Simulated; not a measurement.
Program: an electronic-structure code.

The input (input.yaml):

```yaml
crystal:
  lattice:
    - [3.75155, -8.099073, 0.0]
    - [3.75155, 8.099073, 0.0]
    - [0.0, 0.0, 10.460084]
  atoms:
    - { symbol: Si, position: [0.0088037, 0.4022764, 0.11910491] }
    - { symbol: Si, position: [0.4005177, 0.00837775, 0.3844827] }
    - { symbol: Si, position: [0.5945898, 0.9874521, 0.1345113] }
    - { symbol: Si, position: [0.98692056, 0.59377892, 0.36901657] }
    - { symbol: Si, position: [0.44145274, 0.55524353, 0.1216383] }
    - { symbol: Si, position: [0.55406109, 0.4405709, 0.37168096] }
    - { symbol: O, position: [0.01583371, 0.48823389, 0.25748617] }
    - { symbol: O, position: [0.5260055, 0.02681323, 0.26438242] }
    - { symbol: O, position: [0.46908497, -0.03099984, 0.01438351] }
    - { symbol: O, position: [-0.01937621, 0.50819052, 0.00743027] }
    - { symbol: O, position: [0.21014949, 0.43947957, 0.09710131] }
    - { symbol: O, position: [0.43462805, 0.2091377, 0.39781007] }
    - { symbol: O, position: [0.56035829, 0.78660069, 0.147664] }
    - { symbol: O, position: [0.78511741, 0.55561292, 0.34702905] }
    - { symbol: O, position: [0.82724745, 0.16759515, 0.11401913] }
    - { symbol: O, position: [0.16787883, 0.82858879, 0.36362036] }
    - { symbol: O, position: [0.53116981, 0.53292442, -0.00431962] }
    - { symbol: O, position: [0.46432645, 0.46278899, 0.24566235] }
    - { symbol: Si, position: [0.0086707, 0.4021009, 0.61890584] }
    - { symbol: Si, position: [0.40074246, 0.00837855, 0.88438134] }
    - { symbol: Si, position: [0.59455895, 0.98743388, 0.63437138] }
    - { symbol: Si, position: [0.98684188, 0.59341691, 0.86895946] }
    - { symbol: Si, position: [0.44137363, 0.55515245, 0.62162017] }
    - { symbol: Si, position: [0.55403862, 0.44049383, 0.87165137] }
    - { symbol: O, position: [0.01527096, 0.48747664, 0.75744219] }
    - { symbol: O, position: [0.52648803, 0.0271396, 0.76434376] }
    - { symbol: O, position: [0.46857908, -0.03134113, 0.51444707] }
    - { symbol: O, position: [-0.01920099, 0.50853723, 0.50746572] }
    - { symbol: O, position: [0.21005672, 0.43933671, 0.59708725] }
    - { symbol: O, position: [0.43451582, 0.20897842, 0.89768549] }
    - { symbol: O, position: [0.56017334, 0.78650745, 0.64755407] }
    - { symbol: O, position: [0.78515377, 0.55556505, 0.84707966] }
    - { symbol: O, position: [0.8270817, 0.16745532, 0.6132273] }
    - { symbol: O, position: [0.16816107, 0.8281919, 0.86350047] }
    - { symbol: O, position: [0.5312823, 0.53320142, 0.49562187] }
    - { symbol: O, position: [0.4643262, 0.4627562, 0.74565198] }
    - { symbol: H, position: [0.87399843, 0.98938093, 0.87331684], spin: 0.88 }
magnetization:
  spin_polarized: true
basis:
  ecutwfc: 420.0
kpoints:
  mp_grid: { grid: [2, 2, 1] }
hamiltonian:
  xc: pbesol
  pseudopotentials: { kind: paw, paw: { folder: soft_1 } }
scf:
  occupations: { method: gaussian, width: 0.02 }
  lower_state_search: "off"
  max_iter: 94
neb:
  images: 3
  f_tol: 0.05
  max_iterations: 6
  order_check: false
  final_atoms:
    - { symbol: Si, position: [0.01035831, 0.40368935, 0.12506441] }
    - { symbol: Si, position: [0.40199395, 0.01156128, 0.37502312] }
    - { symbol: Si, position: [0.59775071, 0.99094282, 0.12511931] }
    - { symbol: Si, position: [0.98969967, 0.59931174, 0.37502535] }
    - { symbol: Si, position: [0.44320216, 0.55834718, 0.12507376] }
    - { symbol: Si, position: [0.55692894, 0.44443826, 0.37502324] }
    - { symbol: O, position: [0.00016106, 0.50166346, 0.2500105] }
    - { symbol: O, position: [0.49963075, 0.00100559, 0.25001409] }
    - { symbol: O, position: [0.5000961, 0.00125649, 3.314e-05] }
    - { symbol: O, position: [-9.944e-05, 0.50151997, 6.787e-05] }
    - { symbol: O, position: [0.20988007, 0.43670692, 0.12528364] }
    - { symbol: O, position: [0.43506582, 0.21105002, 0.37502273] }
    - { symbol: O, position: [0.56517995, 0.79172348, 0.12507945] }
    - { symbol: O, position: [0.79027313, 0.56630139, 0.37502502] }
    - { symbol: O, position: [0.8315709, 0.16977484, 0.12541803] }
    - { symbol: O, position: [0.16811188, 0.83318248, 0.375025] }
    - { symbol: O, position: [0.49997861, 0.50137189, 6.111e-05] }
    - { symbol: O, position: [0.50006178, 0.50134753, 0.25001008] }
    - { symbol: Si, position: [0.01035816, 0.40368795, 0.62498602] }
    - { symbol: Si, position: [0.4022864, 0.01160271, 0.87502311] }
    - { symbol: Si, position: [0.59775036, 0.99094341, 0.62492767] }
    - { symbol: Si, position: [0.98964282, 0.5992574, 0.87502457] }
    - { symbol: Si, position: [0.44320044, 0.55834633, 0.62497292] }
    - { symbol: Si, position: [0.5568872, 0.44448299, 0.8750233] }
    - { symbol: O, position: [-9.926e-05, 0.50151605, 0.74998389] }
    - { symbol: O, position: [0.50009411, 0.00125629, 0.75001282] }
    - { symbol: O, position: [0.49963264, 0.00100823, 0.50003181] }
    - { symbol: O, position: [0.00016109, 0.50166451, 0.50004072] }
    - { symbol: O, position: [0.20987806, 0.43670484, 0.62476564] }
    - { symbol: O, position: [0.43531793, 0.21109399, 0.8750235] }
    - { symbol: O, position: [0.56517761, 0.79172321, 0.62496683] }
    - { symbol: O, position: [0.7903519, 0.56652485, 0.87502381] }
    - { symbol: O, position: [0.83157044, 0.16977435, 0.62463092] }
    - { symbol: O, position: [0.16839592, 0.83306253, 0.87502349] }
    - { symbol: O, position: [0.50005873, 0.50134637, 0.50003522] }
    - { symbol: O, position: [0.49997891, 0.5013708, 0.74998519] }
    - { symbol: H, position: [1.03573276, 1.16667902, 0.87498455] }
  spring: -5.0
```

Run as:

```bash
$ dft run input.yaml --threads 4 --pin off --max-ram 10240MiB --backend cpu --events-out ev --progress --plain --runs-dir out
```

Q: What happens when this is run?

A: The input was rejected before any iteration.

```
Error: invalid value for `neb.spring`: must be finite and > 0; got -5 eV/Å²
```

Run time: a run of the PBEsol path search behind this (37 atoms in its input) lasted 0.03 s of wall time on 4 threads of Arm Neoverse V1. The host was shared, so the time is rough. The program was a development build.
